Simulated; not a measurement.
# TaRu: a two-dimensional strain map, part 2 of 2

Aim: for TaRu, strain the cell in the xy plane and along z independently.

DFT r2SCAN, scalar-relativistic, plane waves, PAW. Earlier steps stand in the parts before.

## 11. Point p = 0.080, q = 0.080

Contents of input.yaml:

```yaml
crystal:
  lattice:
    - [3.29724, 0.0, 0.0]
    - [0.0, 3.29724, 0.0]
    - [0.0, 0.0, 3.66012]
  atoms:
    - { symbol: Ta, position: [0.5, 0.5, 0.5] }
    - { symbol: Ru, position: [0.0, 0.0, 0.0] }
basis:
  ecutwfc: 500
kpoints:
  mp_grid: { grid: [16, 16, 14] }
hamiltonian:
  xc: r2scan
scf:
  occupations: { method: gaussian, width: 0.15 }
output:
  forces: true
  stress: true
  eigenvalues: true
  write_density: true
  write_potential: true
  elf: true
  volumetric_format: npy
```

Started as:

```sh
dft run input.yaml --threads 1 --pin off --max-ram 2560MiB --backend cpu --events-out ev --progress --plain --runs-dir out
```

Log:

```text
Warning: RAYON_NUM_THREADS=1 ignored (pool sized by the plan → 1); use --threads N
Engine: dft, x86_64-unknown-linux-gnu
Pseudopotentials: kind: paw
Pseudopotential: Ta, paw, valence charge 13, recommended cutoff 500 eV (meta_gga), Ta.paw
Pseudopotential: Ru, paw, valence charge 16, recommended cutoff 500 eV (meta_gga), Ru.paw
Functional definition: r2SCAN
  parameter k0 = 0.174
  parameter k1 = 0.065
  parameter a1 = 4.9479
  exchange = r2scan_x(k0 = k0, k1 = k1, a1 = a1)
  correlation = r2scan_c
Crystal: 2 atoms, lattice volume = 39.792 Å³
Basis set: ecut = 500 eV, 981 PW (Γ), exchange–correlation on 100×100×108 points (64 copies of the dense FFT grid, shifted against one another)
Bands: 19, of which v1, the nominal top of the filled ones, is band 15 counted from 1 (14 counted from 0)
Symmetry: 16 space group operations
Space group: P4/mmm (ITA 123), of the structure as read, at distance tolerance 3.4e-5 Å
k-points: 360 of 3584
Non-local potential: Ta, projectors of the file, l = 0: 3, l = 1: 2, l = 2: 2, l = 3: 1
Non-local potential: Ru, projectors of the file, l = 0: 3, l = 1: 2, l = 2: 2, l = 3: 1
PAW form: soft (Blöchl's): semilocal exchange-correlation on the pseudo side does not see the compensation charge
PAW frozen core: Ta, regenerated for the run's functional (the file was generated under x = pbe(κ = 0.804, μ = 0.2195149727645171), c = pbe(β = 0.06672455060314922))
PAW frozen core: Ru, regenerated for the run's functional (the file was generated under x = pbe(κ = 0.804, μ = 0.2195149727645171), c = pbe(β = 0.06672455060314922))
PAW one-centre angular grid: Ta, 590 points (default); XC on 160 Gauss nodes
PAW one-centre angular grid: Ru, 590 points (default); XC on 160 Gauss nodes
Initial density: superposition of atomic densities (neutral atoms: chi_scale 0, normalization atom), corrected by the library's trained network
Initial wavefunctions: pseudopotential atomic-orbital guess
Functional: x = r2scan, c = r2scan; τ floored in thin density (d = 2e-4 eV/Å³)
SCF iter   1: F=—  HF=-15834.507107 eV  |F-HF|=—  |Δ(HF+E_count)|=         —  Δρ=1.05e-2  dr2=5.87e-2  dr2_τ=2.61e-2  ethr=1.77e-3  ⟨swp⟩=4.5  Hψ=27277  notcnv=0
preconditioner: auto → Kerker (q_TF=auto, 2.588 Å⁻¹)  [metal: Δε(μ)=0.007 eV  Ē_g=4.506 eV  σ=0.150 eV  W_gap=0.03  n_scr=14 (ndim 8)  ℏωp=21.2 eV  f_vac=0.000  D(μ)=2.26/eV (n_scr^D=26)]
SCF iter   2: F=—  HF=-15834.512492 eV  |F-HF|=—  |Δ(HF+E_count)|=   5.38e-3  Δρ=7.24e-3  dr2=1.76e-2  dr2_τ=5.32e-3  ethr=2.02e-4  ⟨swp⟩=1.0  Hψ=9724  notcnv=0
SCF iter   3: F=—  HF=-15834.513625 eV  |F-HF|=—  |Δ(HF+E_count)|=   1.13e-3  Δρ=3.89e-3  dr2=9.31e-3  dr2_τ=6.26e-4  ethr=6.06e-5  ⟨swp⟩=2.3  Hψ=10186  notcnv=0
SCF iter   4: F=—  HF=-15834.513267 eV  |F-HF|=—  |Δ(HF+E_count)|=   3.58e-4  Δρ=9.44e-4  dr2=1.73e-4  dr2_τ=1.72e-5  ethr=3.21e-5  ⟨swp⟩=1.9  Hψ=9301  notcnv=0
SCF iter   5: F=—  HF=-15834.513372 eV  |F-HF|=—  |Δ(HF+E_count)|=   1.05e-4  Δρ=2.21e-4  dr2=2.38e-5  dr2_τ=3.17e-6  ethr=5.95e-7  ⟨swp⟩=2.1  Hψ=10823  notcnv=0
SCF iter   6: F=—  HF=-15834.513378 eV  |F-HF|=—  |Δ(HF+E_count)|=   5.43e-6  Δρ=6.00e-5  dr2=2.02e-6  dr2_τ=1.32e-7  ethr=8.21e-8  ⟨swp⟩=2.3  Hψ=9807  notcnv=0
SCF iter   7: F=—  HF=-15834.513378 eV  |F-HF|=—  |Δ(HF+E_count)|=   1.03e-7  Δρ=1.89e-5  dr2=1.76e-7  dr2_τ=6.42e-9  ethr=6.97e-9  ⟨swp⟩=1.5  Hψ=7532  notcnv=0
SCF iter   8: F=-15834.513378 eV  HF=-15834.513378 eV  |F-HF|=1.88e-9  |Δ(HF+E_count)|=   1.75e-8  Δρ=3.77e-6  dr2=4.48e-9  dr2_τ=3.46e-10  ethr=3.45e-10  ⟨swp⟩=8.1  Hψ=38899  notcnv=0
the search or the solves at the SCF's close seem to have found levels that the self-consistency loop had missed (the run counts 1). By its estimate they hold under 1e-12 electrons; where the run keeps them, the occupations were computed again with them
SCF 1 converged in 8 iterations: F = -15834.513378 eV  dr2 = 4.48e-9
SCF converged after 8 iterations
Free energy (F): -15834.513378 eV
Harris-Foulkes:  -15834.513378 eV  (|F-HF|=1.88e-9)
Internal energy: -15834.488171 eV  (E = F + TS)
E sigma→0 (E₀):  -15834.500775 eV
Entropy (-TS):   -0.025207 eV (-12.603 meV/atom)
Fermi energy:    16.199594 eV
--- Per-component energies (eV) ---
  E_band       = -342.396631
  E_kinetic    = 865.402078
  E_local      = -2284.675494  (includes V_loc(G=0)·N_el)
  E_nonlocal   = 355.164221
  E_hartree    = 759.551694
  E_xc         = -382.666755
  E_vxc        = -480.298478  (∫ρ·V_xc dr)
  E_paw        = -11900.165244  (= ΣΔE_a)
  E_vpaw       = -346.697617  (= ΣTr[D̂ρ^β])
  E_aug_tail   = 0.000173  (compensation charges beyond the density's cutoff)
  E_vtau       = 29.606483  (kinetic-family band-sum trace: ∫τ·v_τ [+ j·A + Jᵃ·Aᵃ] dr)
  E_ewald      = -3246.031609
  E_core_change = -1.067236  (= ΣΔE_core)
  E_smearing   = -0.025207  (= −TS)
  E_closure    = -0.000000  (closes the sum)
  Σ components = -15834.513378   (vs F -15834.513378, Δ=0.00e0)
--- Forces (eV/Å), atoms counted from 1 ---
  atom   1  Ta     0.00000000    -0.00000000     0.00000000
  atom   2  Ru    -0.00000000     0.00000000     0.00000000
  max |Σ_I F_I| component: 2.96e-30 eV/Å
--- Stress (GPa, compression-positive) ---
      -38.699465       0.000000       0.000000
        0.000000     -38.699465       0.000000
        0.000000       0.000000     -36.836040
  P = ⅓ Tr σ = -38.0783 GPa (-380.783 kbar)
--- Band table (eV; the first three rows and the last of 360) ---
  k-point 0: bands = ["-58.6952", "-54.7726", "-27.8625", "-27.8625", "-27.8232", "-20.4349", "-20.3595", "-20.3595", "8.2889", "11.7859", "11.9400", "14.3092", "14.3092", "14.8994", "16.6500", "17.6507", "19.4622", "19.4658", "19.4658"]
  k-point 1: bands = ["-58.6951", "-54.7725", "-27.8623", "-27.8623", "-27.8240", "-20.4387", "-20.3596", "-20.3596", "8.3701", "11.8284", "11.9808", "14.3185", "14.3185", "14.9191", "16.5676", "17.6329", "19.2758", "19.2758", "19.4250"]
  k-point 2: bands = ["-58.6950", "-54.7724", "-27.8618", "-27.8618", "-27.8263", "-20.4491", "-20.3598", "-20.3598", "8.6099", "11.9449", "12.1021", "14.3470", "14.3470", "14.9758", "16.3323", "17.5621", "18.8151", "18.8151", "19.3196"]
  k-point 359: bands = ["-58.6856", "-54.7561", "-27.9221", "-27.9221", "-27.8270", "-20.5378", "-20.5378", "-20.4696", "12.8968", "13.2129", "13.2129", "13.6900", "14.0925", "14.0925", "15.9203", "16.3984", "19.1875", "20.0979", "22.5192"]
```

Run time: 56 s. Hardware: 1 thread of Intel Xeon at 2.50GHz (Skylake/Cascade Lake), shared host; peak memory 0.62 GiB.

Density in a lattice plane of the grid's cell (edges 3.30 and 3.66 Å, at 0.000 of the third edge), which holds Ru.

Values in e/Å³, 12 rows by 10 columns:
```
 8.77  6.95  2.72  0.52  0.23  0.19  0.23  0.52  2.72  6.95
 4.45  3.22  1.20  0.37  0.22  0.19  0.22  0.37  1.20  3.22
 1.07  0.81  0.45  0.27  0.21  0.19  0.21  0.27  0.45  0.81
 0.30  0.28  0.24  0.21  0.19  0.19  0.19  0.21  0.24  0.28
 0.17  0.18  0.18  0.18  0.18  0.19  0.18  0.18  0.18  0.18
 0.15  0.16  0.16  0.17  0.18  0.18  0.18  0.17  0.16  0.16
 0.17  0.18  0.18  0.18  0.18  0.19  0.18  0.18  0.18  0.18
 0.30  0.28  0.24  0.21  0.19  0.19  0.19  0.21  0.24  0.28
 1.07  0.81  0.45  0.27  0.21  0.19  0.21  0.27  0.45  0.81
 4.45  3.22  1.20  0.37  0.22  0.19  0.22  0.37  1.20  3.22
 8.77  6.95  2.72  0.52  0.23  0.19  0.23  0.52  2.72  6.95
10.02  8.45  3.57  0.60  0.24  0.19  0.24  0.60  3.57  8.45
```
Columns run along the first of these edges and rows up along the second, over one cell in 10 and 12 even steps from the bottom left corner. Atoms in the plane (fractional): Ru at (0.00, 0.00).

ELF in the same plane.

Ten even steps from ' ' (0.14) to '@' (0.65):
```
--++%%@@@@++::    ..--==--..    ::++@@@@%%++
%%@@@@@@%%++::  ..::==++==::..  ::++%%@@@@@@
@@@@@@%%**--::..::--++++++--::..::--**%%@@@@
####**++==::::::--++******++--::::::==++**##
------::::::----++**********++----::::::----
........::--==++++**********++++==--::......
......::--==++++**************++++==--::....
::::::--====++++++++++++++++++++++====--::::
------====++++++++++======++++++++++====----
------====++++++++==========++++++++====----
------====++++++++++======++++++++++====----
::::::--====++++++++++++++++++++++====--::::
......::--==++++**************++++==--::....
........::--==++++**********++++==--::......
------::::::----++**********++----::::::----
####**++==::::::--++******++--::::::==++**##
@@@@@@%%**--::..::--++++++--::..::--**%%@@@@
%%@@@@@@%%++::  ..::==++==::..  ::++%%@@@@@@
--++%%@@@@++::    ..--==--..    ::++@@@@%%++
  ::**@@@@++::    ..--==--..    ::++@@@@**::
```
Columns run along the first of these edges and rows up along the second, over one cell in 22 and 20 even steps from the bottom left corner. Atoms in the plane (fractional): Ru at (0.00, 0.00).

Both are smooth fields of the valence electrons: close to the nuclei they are not physical.

Maxima of ELF outside the ion cores: 0.50 between the atoms, 1.8 Å from Ru.

## 12. Point p = -0.080, q = -0.040

input.yaml, as its differences from that of step 11:

```diff
@@ -2,5 +2,5 @@
   lattice:
-    - [3.29724, 0.0, 0.0]
-    - [0.0, 3.29724, 0.0]
-    - [0.0, 0.0, 3.66012]
+    - [2.80876, 0.0, 0.0]
+    - [0.0, 2.80876, 0.0]
+    - [0.0, 0.0, 3.25344]
   atoms:
@@ -20,5 +20 @@
   eigenvalues: true
-  write_density: true
-  write_potential: true
-  elf: true
-  volumetric_format: npy
```

Started as:

```sh
dft run input.yaml --threads 1 --pin off --max-ram 2560MiB --backend cpu --events-out ev --progress --plain --runs-dir out
```

Log, cut to the lines that bear on the results:

```text
Warning: RAYON_NUM_THREADS=1 ignored (pool sized by the plan → 1); use --threads N
[...]
Pseudopotentials: kind: paw
Pseudopotential: Ta, paw, valence charge 13, recommended cutoff 500 eV (meta_gga), Ta.paw
Pseudopotential: Ru, paw, valence charge 16, recommended cutoff 500 eV (meta_gga), Ru.paw
Functional definition: r2SCAN
[...]
Crystal: 2 atoms, lattice volume = 25.667 Å³
Basis set: ecut = 500 eV, 643 PW (Γ), exchange–correlation on 96×96×96 points (64 copies of the dense FFT grid, shifted against one another)
Bands: 19, of which v1, the nominal top of the filled ones, is band 15 counted from 1 (14 counted from 0)
Symmetry: 16 space group operations
Space group: P4/mmm (ITA 123), of the structure as read, at distance tolerance 2.9e-5 Å
k-points: 360 of 3584
[...]
SCF iter   1: F=—  HF=-15834.399839 eV  |F-HF|=—  |Δ(HF+E_count)|=         —  Δρ=1.23e-2  dr2=3.93e-2  dr2_τ=6.23e-2  ethr=1.77e-3  ⟨swp⟩=5.1  Hψ=32311  notcnv=0
[...]
SCF iter   7: F=-15834.452394 eV  HF=-15834.452394 eV  |F-HF|=6.69e-9  |Δ(HF+E_count)|=   6.49e-8  Δρ=9.63e-6  dr2=1.97e-8  dr2_τ=3.28e-9  ethr=3.21e-10  ⟨swp⟩=3.0  Hψ=30070  notcnv=0
[...]
SCF converged after 7 iterations
Free energy (F): -15834.452394 eV
[...]
E sigma→0 (E₀):  -15834.443672 eV
Entropy (-TS):   -0.017445 eV (-8.722 meV/atom)
Fermi energy:    26.885971 eV
[...]
--- Forces (eV/Å), atoms counted from 1 ---
  atom   1  Ta     0.00000000     0.00000000     0.00000000
  atom   2  Ru    -0.00000000    -0.00000000     0.00000000
[...]
--- Stress (GPa, compression-positive) ---
       86.617019       0.000000       0.000000
        0.000000      86.617019       0.000000
        0.000000       0.000000      76.965755
  P = ⅓ Tr σ = 83.3999 GPa (833.999 kbar)
--- Band table (eV; the first three rows and the last of 360) ---
  k-point 0: bands = ["-48.4185", "-42.8423", "-17.8233", "-17.5420", "-17.5420", "-8.7199", "-8.3868", "-8.3868", "16.9746", "18.8936", "19.3546", "23.7573", "23.7573", "25.3797", "27.1130", "29.6049", "32.9530", "33.0941", "33.0941"]
[...]
```

Wall time 35 s (1 thread of Intel Xeon at 2.50GHz (Skylake/Cascade Lake), shared host); peak memory 0.54 GiB.

## 13. The scan collected

Energy above the undisturbed cell in meV/atom; points alike by symmetry are filled in, and a dash was not computed:

| p \ q | -0.080 | -0.040 | 0.000 | 0.040 | 0.080 |
| --- | --- | --- | --- | --- | --- |
| -0.080 | 951.7 | 643.4 | 433.7 | – | 234.9 |
| -0.040 | – | – | – | – | – |
| 0.000 | 113.7 | – | 0.0 | – | 110.9 |
| 0.040 | – | – | – | – | – |
| 0.080 | 98.2 | – | 325.1 | – | 612.9 |

Pressure in GPa:

| p \ q | -0.080 | -0.040 | 0.000 | 0.040 | 0.080 |
| --- | --- | --- | --- | --- | --- |
| -0.080 | 109.8 | 83.4 | 61.2 | – | 27.2 |
| -0.040 | – | – | – | – | – |
| 0.000 | 24.4 | – | -1.3 | – | -18.1 |
| 0.040 | – | – | – | – | – |
| 0.080 | -17.3 | – | -30.3 | – | -38.1 |

## 14. Summary of results

This closing draws on all 2 parts.

| quantity | value |
| --- | --- |
| highest point | 951.7 meV/atom at (p, q) = (-0.080, -0.080) |
| lowest point away from the origin | 98.2 meV/atom at (0.080, -0.080) |

The undisturbed cell is the lowest computed point. At |p| = |q| = 0.080, points where p and q have the same sign cost 782.3 meV/atom on average, those of opposite sign 166.6: stretching in the plane is cheaper with a contraction along z. The runs treat Ta without spin-orbit coupling.
